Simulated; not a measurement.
# HfSeS4: what a guessed cell relaxes into, part 2 of 2

Aim: relax a trial structure of HfSeS4 and see where it ends.

DFT PBE, scalar-relativistic, plane waves, PAW. Earlier steps stand in the parts before.

## Step 4: Relaxation on the finer mesh

The end of the coarse run is made exact in the group found at a tolerance of 0.06 Å and reduced to its primitive cell.

input.yaml reads:

```yaml
crystal:
  lattice:
    - [0.0, 3.7138807667, 3.7138807667]
    - [3.7138807667, 0.0, 3.7138807667]
    - [3.7138807667, 3.7138807667, 0.0]
  atoms:
    - { symbol: Hf, position: [0.5, 0.5, 0.5] }
    - { symbol: Se, position: [0.25, 0.25, 0.25] }
    - { symbol: S, position: [0.8736053136, 0.8736053136, 0.3791840593] }
    - { symbol: S, position: [0.8736053136, 0.3791840593, 0.8736053136] }
    - { symbol: S, position: [0.3791840593, 0.8736053136, 0.8736053136] }
    - { symbol: S, position: [0.8736053136, 0.8736053136, 0.8736053136] }
basis:
  ecutwfc: 420
kpoints:
  mp_grid: { grid: [10, 10, 10] }
hamiltonian:
  xc: pbe
scf:
  occupations: { method: gaussian, width: 0.1 }
output:
  forces: true
  stress: true
  eigenvalues: true
relax:
  adjacent_minimum: "off"
  f_tol: 0.01
  max_steps: 80
  cell: { stress_tol: 0.05 }
```

The run is started by

```console
dft run input.yaml --threads 1 --pin off --max-ram 2560MiB --backend cpu --events-out ev --progress --plain --runs-dir out
```

What it wrote:

```text
Warning: RAYON_NUM_THREADS=1 ignored (pool sized by the plan → 1); use --threads N
Engine: dft, x86_64-unknown-linux-gnu
Pseudopotentials: kind: paw
Pseudopotential: Hf, paw, valence charge 26, recommended cutoff 420 eV (normal), Hf.paw
Pseudopotential: Se, paw, valence charge 16, recommended cutoff 420 eV (normal), Se.paw
Pseudopotential: S, paw, valence charge 6, recommended cutoff 420 eV (normal), S.paw
Functional definition: PBE
  parameter kappa = 0.804
  parameter beta = 0.06672455060314922
  exchange = pbe_x(kappa = kappa, mu = beta*pi^2/3)
  correlation = pbe_c(beta = beta)
Crystal: 6 atoms, lattice volume = 102.450 Å³
Basis set: ecut = 420 eV, 1989 PW (Γ), exchange–correlation on 72×72×72 points (8 copies of the dense FFT grid, shifted against one another)
Bands: 40, of which v1, the nominal top of the filled ones, is band 33 counted from 1 (32 counted from 0)
Symmetry: 24 space group operations
Space group: F-43m (ITA 216), of the structure as read, at distance tolerance 4.7e-5 Å
k-points: 47 of 1000 (time reversal used)
Non-local potential: Hf, projectors of the file, l = 0: 3, l = 1: 2, l = 2: 2, l = 3: 3
Non-local potential: Se, projectors of the file, l = 0: 2, l = 1: 2, l = 2: 3, l = 3: 1
Non-local potential: S, projectors of the file, l = 0: 2, l = 1: 2, l = 2: 2
PAW form: soft (Blöchl's): semilocal exchange-correlation on the pseudo side does not see the compensation charge
PAW one-centre angular grid: Hf, 590 points (default); XC on 64 Gauss nodes
PAW one-centre angular grid: Se, 590 points (default); XC on 64 Gauss nodes
PAW one-centre angular grid: S, 110 points (default); XC on 64 Gauss nodes
Initial density: superposition of atomic densities (neutral atoms: chi_scale 0, normalization atom), corrected by the library's trained network
Initial wavefunctions: pseudopotential atomic-orbital guess
Functional: x = pbe(κ = 0.804, μ = 0.2195149727645171), c = pbe(β = 0.06672455060314922)
SCF iter   1: F=—  HF=-24795.838241 eV  |F-HF|=—  |Δ(HF+E_count)|=         —  Δρ=5.12e-3  dr2=5.84e-2  ethr=1.77e-3  ⟨swp⟩=5.4  Hψ=6741  notcnv=0
preconditioner: auto → Kerker (q_TF=auto, 2.535 Å⁻¹)  [metal: Δε(μ)=0.035 eV  Ē_g=10.286 eV  σ=0.100 eV  W_gap=0.19  n_scr=26 (ndim 8)  ℏωp=25.4 eV  f_vac=0.000  D(μ)=3.55/eV (n_scr^D=26)]
SCF iter   2: F=—  HF=-24795.831379 eV  |F-HF|=—  |Δ(HF+E_count)|=   6.86e-3  Δρ=2.55e-3  dr2=8.70e-3  ethr=8.85e-5  ⟨swp⟩=1.0  Hψ=2256  notcnv=0
SCF iter   3: F=—  HF=-24795.830242 eV  |F-HF|=—  |Δ(HF+E_count)|=   1.14e-3  Δρ=1.13e-3  dr2=1.92e-3  ethr=1.32e-5  ⟨swp⟩=2.7  Hψ=3045  notcnv=0
SCF iter   4: F=—  HF=-24795.829964 eV  |F-HF|=—  |Δ(HF+E_count)|=   2.78e-4  Δρ=5.22e-4  dr2=2.92e-4  ethr=2.91e-6  ⟨swp⟩=2.0  Hψ=3212  notcnv=0
SCF iter   5: F=—  HF=-24795.829910 eV  |F-HF|=—  |Δ(HF+E_count)|=   5.37e-5  Δρ=1.72e-4  dr2=2.75e-5  ethr=4.42e-7  ⟨swp⟩=2.0  Hψ=3019  notcnv=0
SCF iter   6: F=—  HF=-24795.829957 eV  |F-HF|=—  |Δ(HF+E_count)|=   4.74e-5  Δρ=8.97e-5  dr2=4.39e-6  ethr=4.17e-8  ⟨swp⟩=2.0  Hψ=3259  notcnv=0
SCF iter   7: F=—  HF=-24795.829959 eV  |F-HF|=—  |Δ(HF+E_count)|=   1.56e-6  Δρ=1.60e-5  dr2=2.37e-7  ethr=6.65e-9  ⟨swp⟩=2.0  Hψ=3308  notcnv=0
SCF iter   8: F=-24795.829959 eV  HF=-24795.829959 eV  |F-HF|=2.18e-9  |Δ(HF+E_count)|=   3.58e-8  Δρ=2.88e-6  dr2=9.38e-9  ethr=1.52e-10  ⟨swp⟩=7.4  Hψ=8241  notcnv=0
SCF 1 converged in 8 iterations: F = -24795.829959 eV  dr2 = 9.38e-9
relax step   1: F+E_penalty+E_count = -24795.82995892 eV  Δ(F+E_penalty+E_count) = +0.000e0 eV  max|allowed force component| = 1.177e-1 eV/Å  Δτ_max = 0.0000 Å  P = -0.264 GPa  Ω = 102.450 Å³  (8 SCF iters, dr2 threshold 1.00e-7 eV, accepted)
Crystal: 6 atoms, lattice volume = 102.227 Å³
Initial density: handed on by an earlier stage of this run
Initial wavefunctions: those handed on with the density
iter 1 solved again at ethr=1.03e-6 eV; its pass at ethr=3.10e-3 eV (dr2=6.81e-4 eV) is discarded
SCF iter   1: F=—  HF=-24795.834898 eV  |F-HF|=—  |Δ(HF+E_count)|=         —  Δρ=4.98e-4  dr2=6.09e-4  ethr=1.03e-6  ⟨swp⟩=2.1  Hψ=7469  notcnv=0
preconditioner: auto → Kerker (q_TF=auto, 2.536 Å⁻¹)  [metal: Δε(μ)=0.007 eV  Ē_g=10.289 eV  σ=0.100 eV  W_gap=0.04  n_scr=26 (ndim 8)  ℏωp=25.4 eV  f_vac=0.000  D(μ)=3.57/eV (n_scr^D=26)]
SCF iter   2: F=—  HF=-24795.834810 eV  |F-HF|=—  |Δ(HF+E_count)|=   8.81e-5  Δρ=2.40e-4  dr2=1.10e-4  ethr=9.23e-7  ⟨swp⟩=1.9  Hψ=1988  notcnv=0
SCF iter   3: F=—  HF=-24795.834846 eV  |F-HF|=—  |Δ(HF+E_count)|=   3.57e-5  Δρ=9.63e-5  dr2=1.59e-5  ethr=1.66e-7  ⟨swp⟩=2.1  Hψ=2827  notcnv=0
SCF iter   4: F=—  HF=-24795.834840 eV  |F-HF|=—  |Δ(HF+E_count)|=   5.81e-6  Δρ=5.36e-5  dr2=4.10e-6  ethr=2.41e-8  ⟨swp⟩=2.0  Hψ=3409  notcnv=0
SCF iter   5: F=-24795.834840 eV  HF=-24795.834840 eV  |F-HF|=4.45e-8  |Δ(HF+E_count)|=   4.16e-7  Δρ=1.41e-5  dr2=2.02e-7  ethr=9.09e-10  ⟨swp⟩=3.1  Hψ=7185  notcnv=0
SCF 2 converged in 5 iterations: F = -24795.834840 eV  dr2 = 2.02e-7
relax step   2: F+E_penalty+E_count = -24795.83483952 eV  Δ(F+E_penalty+E_count) = -4.881e-3 eV  max|allowed force component| = 5.928e-2 eV/Å  Δτ_max = 0.0076 Å  P = -0.037 GPa  Ω = 102.227 Å³  energy of the carried Pulay correction = +2.196e-5 eV  (5 SCF iters, dr2 threshold 6.00e-7 eV, accepted)
Crystal: 6 atoms, lattice volume = 102.343 Å³
iter 1 solved again at ethr=5.98e-7 eV; its pass at ethr=3.10e-3 eV (dr2=3.94e-4 eV) is discarded
SCF iter   1: F=—  HF=-24795.836354 eV  |F-HF|=—  |Δ(HF+E_count)|=         —  Δρ=4.05e-4  dr2=3.25e-4  ethr=5.98e-7  ⟨swp⟩=2.1  Hψ=7560  notcnv=0
preconditioner: auto → Kerker (q_TF=auto, 2.536 Å⁻¹)  [metal: Δε(μ)=0.018 eV  Ē_g=10.285 eV  σ=0.100 eV  W_gap=0.10  n_scr=26 (ndim 8)  ℏωp=25.4 eV  f_vac=0.000  D(μ)=3.44/eV (n_scr^D=26)]
SCF iter   2: F=—  HF=-24795.836316 eV  |F-HF|=—  |Δ(HF+E_count)|=   3.79e-5  Δρ=2.37e-4  dr2=1.00e-4  ethr=4.93e-7  ⟨swp⟩=1.3  Hψ=1903  notcnv=0
SCF iter   3: F=—  HF=-24795.836342 eV  |F-HF|=—  |Δ(HF+E_count)|=   2.65e-5  Δρ=7.55e-5  dr2=1.34e-5  ethr=1.52e-7  ⟨swp⟩=2.1  Hψ=2729  notcnv=0
SCF iter   4: F=—  HF=-24795.836339 eV  |F-HF|=—  |Δ(HF+E_count)|=   3.44e-6  Δρ=3.65e-5  dr2=1.43e-6  ethr=2.03e-8  ⟨swp⟩=2.0  Hψ=3379  notcnv=0
SCF iter   5: F=-24795.836339 eV  HF=-24795.836339 eV  |F-HF|=2.20e-8  |Δ(HF+E_count)|=   4.31e-7  Δρ=1.65e-5  dr2=1.74e-7  ethr=3.33e-10  ⟨swp⟩=2.8  Hψ=7223  notcnv=0
SCF 3 converged in 5 iterations: F = -24795.836339 eV  dr2 = 1.74e-7
relax step   3: F+E_penalty+E_count = -24795.83633857 eV  Δ(F+E_penalty+E_count) = -1.499e-3 eV  max|allowed force component| = 4.512e-3 eV/Å  Δτ_max = 0.0082 Å  P = -0.096 GPa  Ω = 102.343 Å³  energy of the carried Pulay correction = +1.053e-5 eV  (5 SCF iters, dr2 threshold 2.20e-7 eV, accepted)
Crystal: 6 atoms, lattice volume = 102.180 Å³
iter 1 solved again at ethr=2.51e-7 eV; its pass at ethr=3.10e-3 eV (dr2=1.65e-4 eV) is discarded
SCF iter   1: F=—  HF=-24795.836380 eV  |F-HF|=—  |Δ(HF+E_count)|=         —  Δρ=2.13e-4  dr2=1.55e-4  ethr=2.51e-7  ⟨swp⟩=2.0  Hψ=6886  notcnv=0
preconditioner: auto → Kerker (q_TF=auto, 2.537 Å⁻¹)  [metal: Δε(μ)=0.017 eV  Ē_g=10.292 eV  σ=0.100 eV  W_gap=0.10  n_scr=26 (ndim 8)  ℏωp=25.5 eV  f_vac=0.000  D(μ)=3.45/eV (n_scr^D=26)]
SCF iter   2: F=—  HF=-24795.836362 eV  |F-HF|=—  |Δ(HF+E_count)|=   1.77e-5  Δρ=7.08e-5  dr2=1.46e-5  ethr=2.35e-7  ⟨swp⟩=2.0  Hψ=2041  notcnv=0
SCF iter   3: F=—  HF=-24795.836391 eV  |F-HF|=—  |Δ(HF+E_count)|=   2.85e-5  Δρ=3.08e-5  dr2=2.24e-6  ethr=2.21e-8  ⟨swp⟩=2.1  Hψ=2924  notcnv=0
SCF iter   4: F=—  HF=-24795.836390 eV  |F-HF|=—  |Δ(HF+E_count)|=   5.69e-7  Δρ=1.93e-5  dr2=4.41e-7  ethr=3.39e-9  ⟨swp⟩=2.0  Hψ=3396  notcnv=0
SCF iter   5: F=—  HF=-24795.836390 eV  |F-HF|=—  |Δ(HF+E_count)|=   3.07e-8  Δρ=4.42e-6  dr2=2.75e-8  ethr=6.69e-10  ⟨swp⟩=2.0  Hψ=3390  notcnv=0
SCF iter   6: F=-24795.836390 eV  HF=-24795.836390 eV  |F-HF|=2.89e-9  |Δ(HF+E_count)|=   1.14e-8  Δρ=1.99e-6  dr2=4.44e-9  ethr=3.46e-11  ⟨swp⟩=4.0  Hψ=6624  notcnv=0
SCF 4 converged in 6 iterations: F = -24795.836390 eV  dr2 = 4.44e-9
relax step   4: F+E_penalty+E_count = -24795.83639013 eV  Δ(F+E_penalty+E_count) = -5.157e-5 eV  max|allowed force component| = 7.079e-4 eV/Å  Δτ_max = 0.0006 Å  P = +0.048 GPa  Ω = 102.180 Å³  energy of the carried Pulay correction = +2.661e-5 eV  (6 SCF iters, dr2 threshold 2.28e-8 eV, accepted)
Initial wavefunctions: pseudopotential atomic-orbital guess (no wavefunctions were taken with the density)
iter 1 solved again at ethr=1.42e-7 eV; its pass at ethr=3.10e-3 eV (dr2=9.37e-5 eV) is discarded
SCF iter   1: F=—  HF=-24795.836314 eV  |F-HF|=—  |Δ(HF+E_count)|=         —  Δρ=2.78e-6  dr2=5.25e-9  ethr=1.42e-7  ⟨swp⟩=3.0  Hψ=11410  notcnv=0
eigensolver tolerance schedule: the retry pair's looser diagonalisation over-reported the residual by 17849.25 of it (diagonalisation noise at 4.47 of the residual, at the tolerance the schedule requests for it); recorded, not acted on — ethr = c·dr2/N_el stays at c = 1.0e-1
preconditioner: auto → Kerker (q_TF=auto, 2.537 Å⁻¹)  [metal: Δε(μ)=0.017 eV  Ē_g=10.291 eV  σ=0.100 eV  W_gap=0.10  n_scr=26 (ndim 8)  ℏωp=25.5 eV  f_vac=0.000  D(μ)=3.45/eV (n_scr^D=26)]
SCF iter   2: F=—  HF=-24795.836358 eV  |F-HF|=—  |Δ(HF+E_count)|=   4.40e-5  Δρ=1.79e-6  dr2=2.29e-9  ethr=7.95e-12  ⟨swp⟩=3.0  Hψ=4637  notcnv=0
SCF iter   3: F=—  HF=-24795.836358 eV  |F-HF|=—  |Δ(HF+E_count)|=  7.28e-11  Δρ=1.10e-6  dr2=1.06e-9  ethr=3.47e-12  ⟨swp⟩=2.0  Hψ=3165  notcnv=0
SCF iter   4: F=—  HF=-24795.836358 eV  |F-HF|=—  |Δ(HF+E_count)|=  2.66e-10  Δρ=3.32e-7  dr2=1.00e-10  ethr=1.61e-12  ⟨swp⟩=2.0  Hψ=3424  notcnv=0
SCF iter   5: F=-24795.836358 eV  HF=-24795.836358 eV  |F-HF|=1.46e-11  |Δ(HF+E_count)|=  3.64e-12  Δρ=1.51e-7  dr2=1.91e-11  ethr=1.00e-12  ⟨swp⟩=4.0  Hψ=6596  notcnv=0
SCF 5 converged in 5 iterations: F = -24795.836358 eV  dr2 = 1.91e-11
relax step   5: F+E_penalty+E_count = -24795.83635832 eV  Δ(F+E_penalty+E_count) = +3.181e-5 eV  max|allowed force component| = 7.066e-4 eV/Å  Δτ_max = 0.0000 Å  P = +0.048 GPa  Ω = 102.180 Å³  stress off target by 4.79e-2 GPa  SCF on the basis re-selected at this cell (its energy is not comparable with the rows above)  (5 SCF iters)
basis re-selected at this cell: Δ(F+E_penalty+E_count) = +3.181e-5 eV, ΔP = +0.000 GPa vs the last step (what re-selecting the basis moved, of the pressure what is left beyond the Pulay correction that the steps carried, after the strain that the cell walked since its last selection, with what the two solves' SCF thresholds leave and, on support functions, any second-order correction that the steps lacked; it is no measure of the basis error at this ecutwfc). This SCF's stress stands 4.79e-2 GPa from its target on what of the cell is left free (relax.cell.stress_tol is 5.00e-2 GPa) and its largest allowed force component is 7.07e-4 eV/Å (relax.f_tol is 1.00e-2 eV/Å): within both
SCF converged after 5 iterations
Free energy (F): -24795.836358 eV
Harris-Foulkes:  -24795.836358 eV  (|F-HF|=1.46e-11)
Internal energy: -24795.819111 eV  (E = F + TS)
E sigma→0 (E₀):  -24795.827735 eV
Entropy (-TS):   -0.017247 eV (-2.875 meV/atom)
Fermi energy:    12.835222 eV
--- Per-component energies (eV) ---
  E_band       = -358.800823
  E_kinetic    = 957.096769
  E_local      = -8886.174825  (includes V_loc(G=0)·N_el)
  E_nonlocal   = -1723.330768
  E_hartree    = 4185.933228
  E_xc         = -788.943370
  E_vxc        = -709.847765  (∫ρ·V_xc dr)
  E_paw        = -11235.369143  (= ΣΔE_a)
  E_vpaw       = 1631.590209  (= ΣTr[D̂ρ^β])
  E_aug_tail   = -0.000580  (compensation charges beyond the density's cutoff)
  E_ewald      = -7305.030423
  E_smearing   = -0.017247  (= −TS)
  E_closure    = 0.000000  (closes the sum)
  Σ components = -24795.836358   (vs F -24795.836358, Δ=0.00e0)
--- Forces (eV/Å), atoms counted from 1 ---
  atom   1  Hf    -0.00000000    -0.00000000    -0.00000000
  atom   2  Se    -0.00000000     0.00000000    -0.00000000
  atom   3  S     -0.00070658    -0.00070658     0.00070658
  atom   4  S     -0.00070658     0.00070658    -0.00070658
  atom   5  S      0.00070658    -0.00070658    -0.00070658
  atom   6  S      0.00070658     0.00070658     0.00070658
  max |Σ_I F_I| component: 9.61e-17 eV/Å
--- Stress (GPa, compression-positive) ---
        0.047888       0.000000       0.000000
        0.000000       0.047888      -0.000000
        0.000000       0.000000       0.047888
  P = ⅓ Tr σ = 0.0479 GPa (0.479 kbar)
--- Band table (eV; the first three rows and the last of 47) ---
  k-point 0: bands = ["-50.9840", "-34.4779", "-34.4779", "-34.4770", "-34.4770", "-34.4770", "-19.5048", "-19.5048", "-19.5048", "-4.2182", "-0.9847", "-0.9847", "-0.9847", "-0.9762", "-0.9728", "-0.9728", "-0.9728", "0.8001", "0.8001", "0.8001", "0.9350", "4.0666", "6.0447", "6.0447", "6.0447", "7.6174", "7.6174", "10.7584", "10.7584", "10.7584", "13.3895", "13.9255", "13.9255", "13.9255", "14.9865", "14.9865", "14.9865", "15.4185", "15.4185", "15.4185"]
  k-point 1: bands = ["-50.9840", "-34.4779", "-34.4779", "-34.4770", "-34.4770", "-34.4770", "-19.5052", "-19.5049", "-19.5049", "-4.1574", "-0.9855", "-0.9843", "-0.9843", "-0.9758", "-0.9731", "-0.9731", "-0.9728", "0.4367", "0.7814", "0.7814", "1.0202", "4.2756", "6.1063", "6.1063", "6.2488", "7.6410", "7.6410", "10.4964", "10.8451", "10.8451", "13.5266", "13.5266", "13.7684", "13.9329", "14.7950", "15.0227", "15.0227", "15.3040", "15.3489", "15.3489"]
  k-point 2: bands = ["-50.9840", "-34.4779", "-34.4779", "-34.4770", "-34.4770", "-34.4770", "-19.5062", "-19.5050", "-19.5050", "-3.9804", "-0.9889", "-0.9831", "-0.9831", "-0.9750", "-0.9736", "-0.9736", "-0.9728", "-0.1917", "0.7336", "0.7336", "1.0068", "4.7085", "6.2583", "6.2583", "6.7999", "7.7443", "7.7443", "10.1698", "11.0200", "11.0200", "12.8261", "12.8261", "13.6963", "13.9526", "14.3759", "14.7783", "14.7783", "15.3651", "15.3651", "15.7868"]
  k-point 46: bands = ["-50.9840", "-34.4779", "-34.4779", "-34.4770", "-34.4770", "-34.4770", "-19.5079", "-19.5070", "-19.5063", "-2.6380", "-2.0165", "-0.9800", "-0.9784", "-0.9782", "-0.9773", "-0.9769", "-0.9740", "-0.9692", "-0.3830", "0.3191", "1.2133", "6.3909", "6.5866", "7.1909", "8.7447", "9.1178", "9.2013", "9.5568", "9.6937", "10.9160", "11.6665", "11.9858", "12.8324", "12.9930", "13.2668", "13.5048", "14.4181", "14.7431", "15.1089", "15.1459"]
--- Relaxed structure (4 steps of the walk, 4 accepted, 1 SCFs on fresh bases) ---
  F+E_penalty+E_count = -24795.83635832 eV   max|allowed force component| = 7.066e-4 eV/Å   (the final SCF, on the basis selected at the relaxed cell)
  cell:  # Å, volume = 102.1795 Å³
    - [-1.579565330197633e-32, 3.7106041262066967, 3.7106041262066967]
    - [3.7106041262066967, -8.45831757460668e-33, 3.7106041262066967]
    - [3.7106041262066967, 3.7106041262066967, -9.4773919811858e-33]
  atoms:
    - { symbol: Hf, position: [0.5, 0.5, 0.5] }
    - { symbol: Se, position: [0.25, 0.25, 0.25] }
    - { symbol: S, position: [0.872427002562669, 0.872427002562669, 0.3827189923119929] }
    - { symbol: S, position: [0.872427002562669, 0.3827189923119929, 0.872427002562669] }
    - { symbol: S, position: [0.3827189923119929, 0.872427002562669, 0.872427002562669] }
    - { symbol: S, position: [0.872427002562669, 0.872427002562669, 0.872427002562669] }
```

Run time: 69 s. Hardware: 1 thread of Intel Xeon Platinum 8375C at 2.90GHz (Ice Lake), shared host; peak memory 0.52 GiB.

Step by step:

| step | energy from step 1 (eV/cell) | largest force component (eV/Å) | pressure (GPa) | volume (Å³) |
| --- | --- | --- | --- | --- |
| 1 | 0.0000 | 0.1177 | -0.26 | 102.45 |
| 2 | -0.0049 | 0.0593 | -0.04 | 102.23 |
| 3 | -0.0064 | 0.0045 | -0.10 | 102.34 |
| 4 | -0.0064 | 0.0007 | 0.05 | 102.18 |
| 5 | -0.0064 | 0.0007 | 0.05 | 102.18 |

Step 1 is the start. Step 5 repeats the geometry before it on a plane-wave basis chosen anew for that cell, so its energy need not be comparable with the rows above.

Lengths and angles in the start's conventional setting:

|  | before | after | change |
| --- | --- | --- | --- |
| a (Å) | 7.428 | 7.421 | -0.1 % |
| b (Å) | 7.428 | 7.421 | -0.1 % |
| c (Å) | 7.428 | 7.421 | -0.1 % |
| volume (Å³/atom) | 17.08 | 17.03 | -0.3 % |
| shortest distance (Å) | 2.597 | 2.570 | -1.0 % |
| space group (0.01 Å) | F-43m | F-43m | same |

Forces and stress were held to the start's 24 operations: a distortion of lower symmetry was not tested.

## Step 5: A run with other settings

input.yaml reads:

```yaml
crystal:
  lattice:
    - [0.0, 3.7106041262, 3.7106041262]
    - [3.7106041262, 0.0, 3.7106041262]
    - [3.7106041262, 3.7106041262, 0.0]
  atoms:
    - { symbol: Hf, position: [0.5, 0.5, 0.5] }
    - { symbol: Se, position: [0.25, 0.25, 0.25] }
    - { symbol: S, position: [0.8724270026, 0.8724270026, 0.3827189923] }
    - { symbol: S, position: [0.8724270026, 0.3827189923, 0.8724270026] }
    - { symbol: S, position: [0.3827189923, 0.8724270026, 0.8724270026] }
    - { symbol: S, position: [0.8724270026, 0.8724270026, 0.8724270026] }
  symmetry: { detect: false }
kpoints:
  mp_grid: { grid: [10, 10, 10] }
hamiltonian:
  xc: revpbe
scf:
  occupations: { method: gaussian, width: 0.1 }
output:
  forces: true
  eigenvalues: true
  stress: true
```

The run is started by

```console
dft run input.yaml --threads 1 --pin off --max-ram 2560MiB --backend cpu --events-out ev --progress --plain --runs-dir out
```

What it wrote:

```text
Warning: RAYON_NUM_THREADS=1 ignored (pool sized by the plan → 1); use --threads N
[... 5 set-up lines as earlier in the session ...]
Functional definition: revPBE
  parameter kappa = 1.245
[... 3 set-up lines as earlier in the session ...]
Crystal: 6 atoms, lattice volume = 102.180 Å³
Basis set: ecut = 420 eV, 1989 PW (Γ), exchange–correlation on 72×72×72 points (8 copies of the dense FFT grid, shifted against one another)
Bands: 40, of which v1, the nominal top of the filled ones, is band 33 counted from 1 (32 counted from 0)
Symmetry: 1 space group operations
k-points: 504 of 1000 (time reversal used)
[... 4 set-up lines as earlier in the session ...]
PAW frozen core: Hf, regenerated for the run's functional, and the local potential with it (the file was generated under x = pbe(κ = 0.804, μ = 0.2195149727645171), c = pbe(β = 0.06672455060314922))
PAW frozen core: Se, regenerated for the run's functional, and the local potential with it (the file was generated under x = pbe(κ = 0.804, μ = 0.2195149727645171), c = pbe(β = 0.06672455060314922))
PAW frozen core: S, regenerated for the run's functional, and the local potential with it (the file was generated under x = pbe(κ = 0.804, μ = 0.2195149727645171), c = pbe(β = 0.06672455060314922))
[... 5 set-up lines as earlier in the session ...]
Functional: x = revpbe(κ = 1.245, μ = 0.2195149727645171), c = pbe(β = 0.06672455060314922)
SCF iter   1: F=—  HF=-24818.511385 eV  |F-HF|=—  |Δ(HF+E_count)|=         —  Δρ=5.83e-3  dr2=7.43e-2  ethr=1.77e-3  ⟨swp⟩=5.5  Hψ=72603  notcnv=0
preconditioner: auto → Kerker (q_TF=auto, 2.537 Å⁻¹)  [metal: Δε(μ)=0.008 eV  Ē_g=10.333 eV  σ=0.100 eV  W_gap=0.04  n_scr=26 (ndim 8)  ℏωp=25.5 eV  f_vac=0.000  D(μ)=3.32/eV (n_scr^D=26)]
SCF iter   2: F=—  HF=-24818.503362 eV  |F-HF|=—  |Δ(HF+E_count)|=   8.02e-3  Δρ=3.00e-3  dr2=1.18e-2  ethr=1.13e-4  ⟨swp⟩=1.0  Hψ=24192  notcnv=0
SCF iter   3: F=—  HF=-24818.502141 eV  |F-HF|=—  |Δ(HF+E_count)|=   1.22e-3  Δρ=1.24e-3  dr2=2.33e-3  ethr=1.79e-5  ⟨swp⟩=2.4  Hψ=33643  notcnv=0
SCF iter   4: F=—  HF=-24818.501857 eV  |F-HF|=—  |Δ(HF+E_count)|=   2.83e-4  Δρ=5.75e-4  dr2=3.40e-4  ethr=3.54e-6  ⟨swp⟩=2.0  Hψ=34082  notcnv=0
SCF iter   5: F=—  HF=-24818.501799 eV  |F-HF|=—  |Δ(HF+E_count)|=   5.88e-5  Δρ=1.96e-4  dr2=3.66e-5  ethr=5.16e-7  ⟨swp⟩=2.0  Hψ=32590  notcnv=0
Error: SIGTERM received: cancelled by the caller after 5 completed SCF iterations
```

Wall time 76 s (1 thread of Intel Xeon Platinum 8375C at 2.90GHz (Ice Lake), shared host).

## Step 6: What went wrong

The clock ran out, after 5 SCF iterations. It gives no final result.

The size of the job: 6 atoms, 40 bands, 5 SCF cycles over all loops.


## Step 7: What came out

The summary covers parts 1 to 2. Changes of volume or cell count from the first structure of part 1.

| quantity | value |
| --- | --- |
| symmetry at the end (tolerance 0.05 Å) | space group F-43m (No. 216) |
| conventional cell | a = 7.421 Å, b = 7.421 Å, c = 7.421 Å, α = 90.00°, β = 90.00°, γ = 90.00° |
| volume | 17.03 Å³/atom |
| energy over the elements | +0.48 eV/atom |
| gap on the mesh | none (metal) |

In words: The space group F-43m (No. 216) is kept, and the volume per atom shrinks by 26.2 % from the first guess. With a positive formation energy it can't be a ground state. No finished test with a distortion of lower symmetry is shown, so the end may be a saddle point. Spin-orbit coupling is left out for Hf.
